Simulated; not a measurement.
# La6C: a trial structure relaxed, part 2 of 2

Aim: relax a trial structure of La6C and see where it ends.

DFT PBE, scalar-relativistic, plane waves, PAW. Earlier steps stand in the parts before.

### Step 5. Outcome

What follows sums up all 2 parts. Changes of volume or cell count from the first structure of part 1.

```
                              quantity                                                                      value
symmetry at the end (tolerance 0.05 Å)                                                space group Fm-3m (No. 225)
                     conventional cell  a = 9.470 Å, b = 9.470 Å, c = 9.470 Å, α = 90.00°, β = 90.00°, γ = 90.00°
                                volume                                                              30.33 Å³/atom
              energy over the elements                                                              +0.76 eV/atom
                       gap on the mesh                                                               none (metal)
```

**Reading.** The space group Fm-3m (No. 225) is kept, and the volume per atom grows by 2.1 % from the first guess. With a positive formation energy it can't be a ground state. No finished test with a distortion of lower symmetry is shown, so the end may be a saddle point. The runs treat La without spin-orbit coupling.

Timing: 3 of the runs behind this (inputs of 7 atoms) took 12 s to 2.8 min of wall time each, on one thread of Intel Xeon at 2.5 GHz (Skylake/Cascade Lake). For example: PBE single point, 12 s; PBE cell relaxation, 2.8 min. Each time covers all that its run computed. The hosts were shared, so the times are rough. The program was a development build.
